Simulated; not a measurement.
**HCl: single points about a listed cell**

How do energy, forces, pressure and gap of HCl change under random distortions, further strains and shifts, swapped elements? Each case is one self-consistent run.

Method: DFT PBE, scalar-relativistic, plane waves, PAW.

1 further run of the same task is left out (set aside as unsound or not needed).

### 1 The structure to begin with

It takes space group Cmc2_1 (No. 36, orthorhombic). Conventional cell: a = 5.825 Å, b = 5.053 Å, c = 5.373 Å, α = 90.00°, β = 90.00°, γ = 90.00°. Around H (site symmetry m) lie 1 Cl at 1.25 Å. Around Cl (site symmetry m) lie 1 H at 1.25 Å.

Coordinates:

```xyz
4
Lattice="2.9125 -2.5265 0.0000 2.9125 2.5265 0.0000 0.0000 0.0000 5.3730" Properties=species:S:1:pos:R:3 pbc="T T T"
H     2.9125   -2.1172    4.4596
H     2.9125    2.1172    1.7731
Cl    2.9125   -1.2633    0.0000
Cl    2.9125    1.2632    2.6865
```

The structure comes from the Crystallography Open Database.

### 2 A random distortion, cell strained

The change: strain xx, yy, zz, yz, xz, xy = +0.4, +1.0, +1.2, +0.3, +0.3, -0.5 %; atoms moved by 0.15 Å root mean square, at most 0.18 Å.

Contents of input.yaml:

```yaml
crystal:
  lattice:
    - [2.936869875, -2.56658015, -0.000666345]
    - [2.911604875, 2.53745515, 0.016918095]
    - [0.01499067, 0.01869804, 5.43967893]
  atoms:
    - { symbol: H, position: [0.9272593885, 0.1141792381, 0.824167132] }
    - { symbol: H, position: [0.106660185, 0.9014462527, 0.304569142] }
    - { symbol: Cl, position: [0.7134333286, 0.2373992894, 0.0117848502] }
    - { symbol: Cl, position: [0.2526470978, 0.7469752198, 0.5194788759] }
basis:
  ecutwfc: 420
kpoints:
  mp_grid: { grid: [6, 6, 4] }
hamiltonian:
  xc: pbe
scf:
  occupations: { method: gaussian, width: 0.02 }
output:
  forces: true
  stress: true
  eigenvalues: true
```

Command:

```console
$ dft run input.yaml --threads 1 --pin off --max-ram 1331MiB --backend cpu --events-out ev --progress --plain --runs-dir out
```

What it wrote:

```text
Warning: RAYON_NUM_THREADS=1 ignored (pool sized by the plan → 1); use --threads N
Engine: dft, aarch64-unknown-linux-gnu
Pseudopotentials: kind: paw
Pseudopotential: H, paw, valence charge 1, recommended cutoff 420 eV (normal), H.paw
Pseudopotential: Cl, paw, valence charge 7, recommended cutoff 420 eV (normal), Cl.paw
Functional definition: PBE
  parameter kappa = 0.804
  parameter beta = 0.06672455060314922
  exchange = pbe_x(kappa = kappa, mu = beta*pi^2/3)
  correlation = pbe_c(beta = beta)
Crystal: 4 atoms, lattice volume = 81.186 Å³
Basis set: ecut = 420 eV, 1609 PW (Γ), exchange–correlation on 54×54×80 points (8 copies of the dense FFT grid, shifted against one another)
Bands: 12, of which v1, the nominal top of the filled ones, is band 8 counted from 1 (7 counted from 0)
Symmetry: 1 space group operations
Space group: P1 (ITA 1), of the structure as read, at distance tolerance 4.3e-5 Å
k-points: 76 of 144 (time reversal used)
Non-local potential: H, projectors of the file, l = 0: 2, l = 1: 1
Non-local potential: Cl, projectors of the file, l = 0: 2, l = 1: 2, l = 2: 2
PAW form: soft (Blöchl's): semilocal exchange-correlation on the pseudo side does not see the compensation charge
PAW one-centre angular grid: H, 110 points (default); XC on 64 Gauss nodes
PAW one-centre angular grid: Cl, 110 points (default); XC on 64 Gauss nodes
Initial density: superposition of atomic densities (neutral atoms: chi_scale 0, normalization atom), corrected by the library's trained network
Initial wavefunctions: pseudopotential atomic-orbital guess
Functional: x = pbe(κ = 0.804, μ = 0.2195149727645171), c = pbe(β = 0.06672455060314922)
SCF iter   1: F=—  HF=-2192.548798 eV  |F-HF|=—  |Δ(HF+E_count)|=         —  Δρ=1.29e-3  dr2=7.22e-4  ethr=1.77e-3  ⟨swp⟩=6.5  Hψ=6274  notcnv=0
preconditioner: auto → none  [insulator: Δε(μ)=5.015 eV  Ē_g=12.772 eV  σ=0.020 eV  W_gap=1.00  n_scr=14 (ndim 8)  ℏωp=16.5 eV  f_vac=0.046  D(μ)=0.00/eV (n_scr^D=0)  ε∞_Penn≈2.7]
SCF iter   2: F=—  HF=-2192.549449 eV  |F-HF|=—  |Δ(HF+E_count)|=   6.51e-4  Δρ=6.01e-4  dr2=1.31e-4  ethr=4.51e-6  ⟨swp⟩=2.5  Hψ=2526  notcnv=0
SCF iter   3: F=—  HF=-2192.549514 eV  |F-HF|=—  |Δ(HF+E_count)|=   6.52e-5  Δρ=2.76e-4  dr2=1.74e-5  ethr=8.18e-7  ⟨swp⟩=2.0  Hψ=1298  notcnv=0
SCF iter   4: F=—  HF=-2192.549535 eV  |F-HF|=—  |Δ(HF+E_count)|=   2.15e-5  Δρ=7.52e-5  dr2=1.49e-6  ethr=1.09e-7  ⟨swp⟩=2.1  Hψ=1433  notcnv=0
SCF iter   5: F=—  HF=-2192.549537 eV  |F-HF|=—  |Δ(HF+E_count)|=   1.97e-6  Δρ=1.71e-5  dr2=2.88e-7  ethr=9.32e-9  ⟨swp⟩=2.1  Hψ=1491  notcnv=0
SCF iter   6: F=-2192.549537 eV  HF=-2192.549537 eV  |F-HF|=1.86e-10  |Δ(HF+E_count)|=   1.76e-8  Δρ=5.50e-6  dr2=1.12e-8  ethr=6.25e-10  ⟨swp⟩=5.0  Hψ=3163  notcnv=0
SCF 1 converged in 6 iterations: F = -2192.549537 eV  dr2 = 1.12e-8
SCF converged after 6 iterations
Free energy (F): -2192.549537 eV
Harris-Foulkes:  -2192.549537 eV  (|F-HF|=1.86e-10)
Internal energy: -2192.549537 eV  (E = F + TS)
E sigma→0 (E₀):  -2192.549537 eV
Fermi energy:    0.877426 eV
--- Per-component energies (eV) ---
  E_band       = -103.077040
  E_kinetic    = 343.069982
  E_local      = -631.740836  (includes V_loc(G=0)·N_el)
  E_nonlocal   = 59.876078
  E_hartree    = 191.812284
  E_xc         = -229.242173
  E_vxc        = -263.228806  (∫ρ·V_xc dr)
  E_paw        = -1319.317092  (= ΣΔE_a)
  E_vpaw       = 5.324211  (= ΣTr[D̂ρ^β])
  E_aug_tail   = -0.001816  (compensation charges beyond the density's cutoff)
  E_ewald      = -607.005965
  E_smearing   = -0.000000  (= −TS)
  E_closure    = -0.000000  (closes the sum)
  Σ components = -2192.549537   (vs F -2192.549537, Δ=0.00e0)
--- Forces (eV/Å), atoms counted from 1 ---
  atom   1  H     -0.34263158     0.79754289     0.89871077
  atom   2  H     -0.07622665    -0.84109890     1.58508504
  atom   3  Cl     0.37103754    -1.04322447    -0.92678066
  atom   4  Cl     0.04782105     1.08679355    -1.55706881
  max |Σ_I F_I| component: 5.37e-5 eV/Å
--- Stress (GPa, compression-positive) ---
        0.815287       0.578039       0.583747
        0.578039      -2.977586       0.570087
        0.583748       0.570088      -5.691604
  P = ⅓ Tr σ = -2.6180 GPa (-26.180 kbar)
--- Band table (eV; the first three rows and the last of 76) ---
  k-point 0: bands = ["-15.6100", "-15.0194", "-6.2464", "-5.2695", "-2.1738", "-2.1249", "-1.9603", "-1.6285", "3.3833", "4.8511", "6.6510", "7.8537"]
  k-point 1: bands = ["-15.5385", "-15.1031", "-6.0831", "-5.3738", "-2.3293", "-2.1719", "-1.9659", "-1.6870", "4.0243", "5.1750", "6.8136", "7.9040"]
  k-point 2: bands = ["-15.4155", "-15.2381", "-5.7489", "-5.6522", "-2.4573", "-2.2655", "-1.8938", "-1.7825", "5.1222", "5.3110", "6.9961", "7.2619"]
  k-point 75: bands = ["-15.2204", "-15.0527", "-5.8976", "-5.6494", "-2.8753", "-2.8005", "-2.6680", "-2.6239", "5.0120", "5.2464", "7.7850", "8.0345"]
```

It took 6.6 s on 1 thread of an Arm CPU, shared host; peak memory 0.36 GiB.

Sizes of the forces (eV/Å): H1 1.25, H2 1.80, Cl3 1.44, Cl4 1.90.

### 3 Substitution of an element, cell strained: Cl → Br, first probe

Against the listed cell: Br takes all sites of Cl, and lengths are scaled by 1.081 as a first guess of the size; strain xx, yy, zz, yz, xz, xy = -8.2, +0.0, +1.5, +0.0, +0.0, +0.0 %; atoms moved by 0.15 Å root mean square, at most 0.16 Å.

Contents of input.yaml:

```yaml
crystal:
  lattice:
    - [2.88984075, -2.7328886452, 0.0]
    - [2.88984075, 2.7328886452, 0.0]
    - [0.0, 0.0, 5.8962109436]
  atoms:
    - { symbol: H, position: [0.9500464046, 0.0499535954, 0.8329289778] }
    - { symbol: H, position: [0.0499535954, 0.9500464046, 0.3329289778] }
    - { symbol: Br, position: [0.7220865759, 0.2779134241, -0.0029289778] }
    - { symbol: Br, position: [0.2779134241, 0.7220865759, 0.4970710222] }
basis:
  ecutwfc: 420
kpoints:
  mp_grid: { grid: [4, 4, 4] }
hamiltonian:
  xc: pbe
scf:
  occupations: { method: gaussian, width: 0.1 }
output:
  forces: true
  stress: true
  eigenvalues: true
```

Command:

```console
$ dft run input.yaml --threads 1 --pin off --max-ram 1331MiB --backend cpu --events-out ev --progress --plain --runs-dir out
```

What it wrote:

```text
[... 31 lines left out ...]
SCF 1 converged in 6 iterations: F = -5598.702720 eV  dr2 = 5.28e-9
SCF converged after 6 iterations
Free energy (F): -5598.702720 eV
Harris-Foulkes:  -5598.702720 eV  (|F-HF|=3.74e-9)
Internal energy: -5598.702720 eV  (E = F + TS)
E sigma→0 (E₀):  -5598.702720 eV
Fermi energy:    1.470113 eV
--- Per-component energies (eV) ---
  E_band       = -84.365830
  E_kinetic    = 285.627368
  E_local      = -536.577854  (includes V_loc(G=0)·N_el)
  E_nonlocal   = 142.968776
  E_hartree    = 136.459698
  E_xc         = -542.696212
  E_vxc        = -224.790612  (∫ρ·V_xc dr)
  E_paw        = -4494.398596  (= ΣΔE_a)
  E_vpaw       = -24.510950  (= ΣTr[D̂ρ^β])
  E_aug_tail   = -0.001870  (compensation charges beyond the density's cutoff)
  E_ewald      = -590.084029
  E_smearing   = -0.000000  (= −TS)
  E_closure    = 0.000000  (closes the sum)
  Σ components = -5598.702720   (vs F -5598.702720, Δ=0.00e0)
--- Forces (eV/Å), atoms counted from 1 ---
  atom   1  H     -0.00000000     1.51834871     1.11172462
  atom   2  H      0.00000000    -1.51834871     1.11172462
  atom   3  Br     0.00000000    -1.76638172    -1.11174083
  atom   4  Br    -0.00000000     1.76638172    -1.11174083
  max |Σ_I F_I| component: 3.24e-5 eV/Å
--- Stress (GPa, compression-positive) ---
        1.365491       0.000000      -0.000000
        0.000000      -6.696491       0.000000
       -0.000000       0.000000      -4.256479
  P = ⅓ Tr σ = -3.1958 GPa (-31.958 kbar)
--- Band table (eV; the first three rows and the last of 21) ---
  k-point 0: bands = ["-14.3605", "-13.8999", "-4.6886", "-4.0791", "-1.3016", "-0.8708", "-0.6760", "-0.3644", "3.3047", "4.5581", "6.5383", "7.7119"]
  k-point 1: bands = ["-14.2975", "-13.9723", "-4.5460", "-4.1038", "-1.3851", "-1.0118", "-0.8012", "-0.4435", "3.9121", "4.7651", "6.9156", "7.9478"]
  k-point 2: bands = ["-14.1395", "-14.1395", "-4.2624", "-4.2624", "-1.3892", "-1.3892", "-0.6270", "-0.6270", "4.7722", "4.7722", "7.8466", "7.8466"]
  k-point 20: bands = ["-13.8894", "-13.8894", "-4.5842", "-4.5842", "-1.8297", "-1.8297", "-1.5780", "-1.5780", "4.4242", "4.4242", "8.1671", "8.1671"]
```

Wall time 2.3 s (1 thread of an Arm CPU, shared host); peak memory 0.3 GiB.

### 4 One element swapped, cell strained: Cl → Br

input.yaml: that of step 3 with these lines changed.

```diff
@@ -13,3 +13,3 @@
 kpoints:
-  mp_grid: { grid: [4, 4, 4] }
+  mp_grid: { grid: [6, 6, 4] }
 hamiltonian:
@@ -17,3 +17,3 @@
 scf:
-  occupations: { method: gaussian, width: 0.1 }
+  occupations: { method: gaussian, width: 0.02 }
 output:
```

Command:

```console
$ dft run input.yaml --threads 1 --pin off --max-ram 1331MiB --backend cpu --events-out ev --progress --plain --runs-dir out
```

What it wrote:

```text
Warning: RAYON_NUM_THREADS=1 ignored (pool sized by the plan → 1); use --threads N
[... 3 set-up lines as earlier in the session ...]
Pseudopotential: Br, paw, valence charge 7, recommended cutoff 420 eV (normal), Br.paw
[... 5 set-up lines as earlier in the session ...]
Crystal: 4 atoms, lattice volume = 93.132 Å³
Basis set: ecut = 420 eV, 1835 PW (Γ), exchange–correlation on 54×54×80 points (8 copies of the dense FFT grid, shifted against one another)
Bands: 12, of which v1, the nominal top of the filled ones, is band 8 counted from 1 (7 counted from 0)
Symmetry: 4 space group operations
Space group: Cmc21 (ITA 36), of the structure as read, at distance tolerance 4.5e-5 Å
k-points: 39 of 144 (time reversal used)
[... 1 set-up line as earlier in the session ...]
Non-local potential: Br, projectors of the file, l = 0: 2, l = 1: 2, l = 2: 2
[... 2 set-up lines as earlier in the session ...]
PAW one-centre angular grid: Br, 110 points (default); XC on 64 Gauss nodes
[... 3 set-up lines as earlier in the session ...]
SCF iter   1: F=—  HF=-5598.705622 eV  |F-HF|=—  |Δ(HF+E_count)|=         —  Δρ=1.56e-3  dr2=1.82e-3  ethr=1.77e-3  ⟨swp⟩=7.5  Hψ=3460  notcnv=0
preconditioner: auto → none  [insulator: Δε(μ)=3.675 eV  Ē_g=11.472 eV  σ=0.020 eV  W_gap=1.00  n_scr=14 (ndim 8)  ℏωp=15.4 eV  f_vac=0.025  D(μ)=0.00/eV (n_scr^D=0)  ε∞_Penn≈2.8]
SCF iter   2: F=—  HF=-5598.704637 eV  |F-HF|=—  |Δ(HF+E_count)|=   9.85e-4  Δρ=6.31e-4  dr2=3.18e-4  ethr=1.14e-5  ⟨swp⟩=2.1  Hψ=1261  notcnv=0
SCF iter   3: F=—  HF=-5598.704772 eV  |F-HF|=—  |Δ(HF+E_count)|=   1.35e-4  Δρ=2.82e-4  dr2=3.17e-5  ethr=1.99e-6  ⟨swp⟩=2.8  Hψ=858  notcnv=0
SCF iter   4: F=—  HF=-5598.704818 eV  |F-HF|=—  |Δ(HF+E_count)|=   4.59e-5  Δρ=8.42e-5  dr2=2.99e-6  ethr=1.98e-7  ⟨swp⟩=3.0  Hψ=821  notcnv=0
SCF iter   5: F=—  HF=-5598.704823 eV  |F-HF|=—  |Δ(HF+E_count)|=   5.35e-6  Δρ=1.63e-5  dr2=3.16e-7  ethr=1.87e-8  ⟨swp⟩=2.0  Hψ=700  notcnv=0
SCF iter   6: F=-5598.704823 eV  HF=-5598.704823 eV  |F-HF|=3.36e-9  |Δ(HF+E_count)|=   2.53e-8  Δρ=3.59e-6  dr2=7.11e-9  ethr=6.25e-10  ⟨swp⟩=6.2  Hψ=2460  notcnv=0
SCF 1 converged in 6 iterations: F = -5598.704823 eV  dr2 = 7.11e-9
SCF converged after 6 iterations
Free energy (F): -5598.704823 eV
Harris-Foulkes:  -5598.704823 eV  (|F-HF|=3.36e-9)
Internal energy: -5598.704823 eV  (E = F + TS)
E sigma→0 (E₀):  -5598.704823 eV
Fermi energy:    1.469175 eV
--- Per-component energies (eV) ---
  E_band       = -84.384009
  E_kinetic    = 285.604842
  E_local      = -536.546001  (includes V_loc(G=0)·N_el)
  E_nonlocal   = 142.967335
  E_hartree    = 136.441889
  E_xc         = -542.687195
  E_vxc        = -224.779689  (∫ρ·V_xc dr)
  E_paw        = -4494.399795  (= ΣΔE_a)
  E_vpaw       = -24.512151  (= ΣTr[D̂ρ^β])
  E_aug_tail   = -0.001869  (compensation charges beyond the density's cutoff)
  E_ewald      = -590.084029
  E_smearing   = -0.000000  (= −TS)
  E_closure    = -0.000000  (closes the sum)
  Σ components = -5598.704823   (vs F -5598.704823, Δ=0.00e0)
--- Forces (eV/Å), atoms counted from 1 ---
  atom   1  H     -0.00000000     1.51715290     1.11113291
  atom   2  H      0.00000000    -1.51715290     1.11113291
  atom   3  Br     0.00000000    -1.76498036    -1.11115036
  atom   4  Br    -0.00000000     1.76498036    -1.11115036
  max |Σ_I F_I| component: 3.49e-5 eV/Å
--- Stress (GPa, compression-positive) ---
        1.329512       0.000000      -0.000000
        0.000000      -6.719175       0.000000
       -0.000000       0.000000      -4.250111
  P = ⅓ Tr σ = -3.2133 GPa (-32.133 kbar)
--- Band table (eV; the first three rows and the last of 39) ---
  k-point 0: bands = ["-14.3617", "-13.9012", "-4.6892", "-4.0798", "-1.3025", "-0.8719", "-0.6770", "-0.3656", "3.3040", "4.5575", "6.5377", "7.7111"]
  k-point 1: bands = ["-14.2987", "-13.9735", "-4.5467", "-4.1045", "-1.3861", "-1.0127", "-0.8023", "-0.4446", "3.9114", "4.7645", "6.9150", "7.9470"]
  k-point 2: bands = ["-14.1407", "-14.1407", "-4.2631", "-4.2631", "-1.3901", "-1.3901", "-0.6281", "-0.6281", "4.7714", "4.7714", "7.8459", "7.8459"]
  k-point 38: bands = ["-13.8907", "-13.8907", "-4.5850", "-4.5850", "-1.8307", "-1.8307", "-1.5789", "-1.5789", "4.4236", "4.4236", "8.1666", "8.1666"]
```

Run time: 4.3 s. Hardware: 1 thread of an Arm CPU, shared host; peak memory 0.33 GiB.

### 5 A change within a subgroup

The change: strain xx, yy, zz, yz, xz, xy = +1.3, +1.9, +0.6, +0.5, -6.0, +1.0 %; atoms moved by 0.15 Å root mean square, at most 0.20 Å.

Contents of input.yaml:

```yaml
crystal:
  lattice:
    - [2.92573158, -2.546696845, -0.18657402]
    - [2.97388667, 2.602209095, -0.16292598]
    - [-0.32238, 0.02514564, 5.40335745]
  atoms:
    - { symbol: H, position: [0.9266998063, 0.0712092066, 0.8293281221] }
    - { symbol: H, position: [0.0744571965, 0.9160629752, 0.3497357156] }
    - { symbol: Cl, position: [0.7598203459, 0.2136972507, -0.0261064582] }
    - { symbol: Cl, position: [0.2390243681, 0.7990322842, 0.5070444817] }
basis:
  ecutwfc: 420
kpoints:
  mp_grid: { grid: [6, 6, 4] }
hamiltonian:
  xc: pbe
scf:
  occupations: { method: gaussian, width: 0.02 }
output:
  forces: true
  stress: true
  eigenvalues: true
  populations: true
```

Command:

```console
$ dft run input.yaml --threads 1 --pin off --max-ram 1331MiB --backend cpu --events-out ev --progress --plain --runs-dir out
```

What it wrote:

```text
Warning: RAYON_NUM_THREADS=1 ignored (pool sized by the plan → 1); use --threads N
[... 9 set-up lines as earlier in the session ...]
Crystal: 4 atoms, lattice volume = 81.768 Å³
Basis set: ecut = 420 eV, 1613 PW (Γ), exchange–correlation on 54×54×80 points (8 copies of the dense FFT grid, shifted against one another)
Bands: 12, of which v1, the nominal top of the filled ones, is band 8 counted from 1 (7 counted from 0)
[... 2 set-up lines as earlier in the session ...]
k-points: 76 of 144 (time reversal used)
[... 8 set-up lines as earlier in the session ...]
SCF iter   1: F=—  HF=-2191.337370 eV  |F-HF|=—  |Δ(HF+E_count)|=         —  Δρ=2.17e-3  dr2=1.37e-3  ethr=1.77e-3  ⟨swp⟩=6.8  Hψ=6905  notcnv=0
preconditioner: auto → none  [insulator: Δε(μ)=6.318 eV  Ē_g=14.210 eV  σ=0.020 eV  W_gap=1.00  n_scr=12 (ndim 8)  ℏωp=16.4 eV  f_vac=0.100  D(μ)=0.00/eV (n_scr^D=0)  ε∞_Penn≈2.3]
SCF iter   2: F=—  HF=-2191.332057 eV  |F-HF|=—  |Δ(HF+E_count)|=   5.31e-3  Δρ=1.03e-3  dr2=2.61e-4  ethr=8.53e-6  ⟨swp⟩=2.0  Hψ=2339  notcnv=0
SCF iter   3: F=—  HF=-2191.331638 eV  |F-HF|=—  |Δ(HF+E_count)|=   4.19e-4  Δρ=2.78e-4  dr2=6.35e-5  ethr=1.63e-6  ⟨swp⟩=2.3  Hψ=1815  notcnv=0
SCF iter   4: F=—  HF=-2191.331626 eV  |F-HF|=—  |Δ(HF+E_count)|=   1.17e-5  Δρ=8.21e-5  dr2=2.28e-6  ethr=3.97e-7  ⟨swp⟩=2.0  Hψ=1366  notcnv=0
SCF iter   5: F=—  HF=-2191.331629 eV  |F-HF|=—  |Δ(HF+E_count)|=   2.91e-6  Δρ=2.17e-5  dr2=4.03e-7  ethr=1.43e-8  ⟨swp⟩=2.1  Hψ=1438  notcnv=0
SCF iter   6: F=-2191.331629 eV  HF=-2191.331629 eV  |F-HF|=2.08e-9  |Δ(HF+E_count)|=   8.35e-9  Δρ=6.35e-6  dr2=2.10e-8  ethr=6.25e-10  ⟨swp⟩=6.0  Hψ=5009  notcnv=0
SCF 1 converged in 6 iterations: F = -2191.331629 eV  dr2 = 2.10e-8
SCF converged after 6 iterations
Free energy (F): -2191.331629 eV
Harris-Foulkes:  -2191.331629 eV  (|F-HF|=2.08e-9)
Internal energy: -2191.331629 eV  (E = F + TS)
E sigma→0 (E₀):  -2191.331629 eV
Fermi energy:    1.255388 eV
--- Per-component energies (eV) ---
  E_band       = -113.405838
  E_kinetic    = 356.347380
  E_local      = -701.239034  (includes V_loc(G=0)·N_el)
  E_nonlocal   = 62.543147
  E_hartree    = 216.657024
  E_xc         = -233.222938
  E_vxc        = -268.357886  (∫ρ·V_xc dr)
  E_paw        = -1320.619518  (= ΣΔE_a)
  E_vpaw       = 3.988836  (= ΣTr[D̂ρ^β])
  E_aug_tail   = -0.002795  (compensation charges beyond the density's cutoff)
  E_ewald      = -571.794896
  E_smearing   = -0.000000  (= −TS)
  E_closure    = -0.000000  (closes the sum)
  Σ components = -2191.331629   (vs F -2191.331629, Δ=0.00e0)
--- Forces (eV/Å), atoms counted from 1 ---
  atom   1  H      0.77087370    -5.54507068    -5.49536862
  atom   2  H     -0.70173310     6.08802162    -7.08845034
  atom   3  Cl    -0.71451541     5.68788322     5.69046489
  atom   4  Cl     0.64537999    -6.23082073     6.89338539
  max |Σ_I F_I| component: 3.13e-5 eV/Å
--- Stress (GPa, compression-positive) ---
        1.314654      -2.334442       0.306257
       -2.334440      18.522380      -0.983867
        0.306258      -0.983867      21.670776
  P = ⅓ Tr σ = 13.8359 GPa (138.359 kbar)
--- Band table (eV; the first three rows and the last of 76) ---
  k-point 0: bands = ["-16.7996", "-16.1801", "-7.0511", "-6.2455", "-2.6214", "-2.3269", "-2.3062", "-1.9074", "4.4182", "6.2610", "6.9768", "7.9580"]
  k-point 1: bands = ["-16.7354", "-16.2560", "-6.9214", "-6.3264", "-2.6423", "-2.4474", "-2.2735", "-1.9725", "5.0340", "6.3523", "7.4075", "8.1848"]
  k-point 2: bands = ["-16.6400", "-16.3630", "-6.7082", "-6.4910", "-2.6365", "-2.6005", "-2.2121", "-2.0521", "6.1548", "6.3569", "7.6919", "7.8619"]
  k-point 75: bands = ["-16.4825", "-16.2375", "-6.7790", "-6.6458", "-3.1747", "-2.9449", "-2.8371", "-2.6473", "6.5383", "6.6166", "7.9106", "8.1230"]
--- Löwdin populations: 4 sites ---
  site symbol       q [e]
     0      H      0.7201
     1      H      0.7071
     2     Cl      7.1873
     3     Cl      7.1645
  spilling = 0.013811 (of n_electrons = 16.000000)
```

Run time: 9.8 s. Hardware: 1 thread of an Arm CPU, shared host; peak memory 0.35 GiB.

Site by site:

```tsv
atom	Löwdin electrons
H1	0.72
H2	0.71
Cl3	7.19
Cl4	7.16
```

The Löwdin counts miss 0.22 of the 16 electrons, which the atomic orbitals do not span, so they are no charges.

Sizes of the forces (eV/Å): H1 7.84, H2 9.37, Cl3 8.08, Cl4 9.31.

### 6 Summary of results

| step | case | energy (meV/atom) | pressure (GPa) | largest force (eV/Å) | gap on the mesh (eV) |
| --- | --- | --- | --- | --- | --- |
| 2 | a random distortion, cell strained | +0.0 | -2.6 | 1.90 | 5.01 |
| 4 | one element swapped, cell strained: Cl → Br | n/a | -3.2 | 2.09 | 3.67 |
| 5 | a change within a subgroup | +304.5 | 13.8 | 9.37 | 6.33 |

Energies are counted from step 2, with the smearing taken to zero. Other atoms or functionals have another zero of energy (n/a). 

In words: Among the distorted cells of the listed formula and level the gap runs from 5.01 eV to 6.33 eV.

These are semilocal Kohn-Sham gaps, which aren't the measured quantity. Such gaps usually fall short of the measured ones.
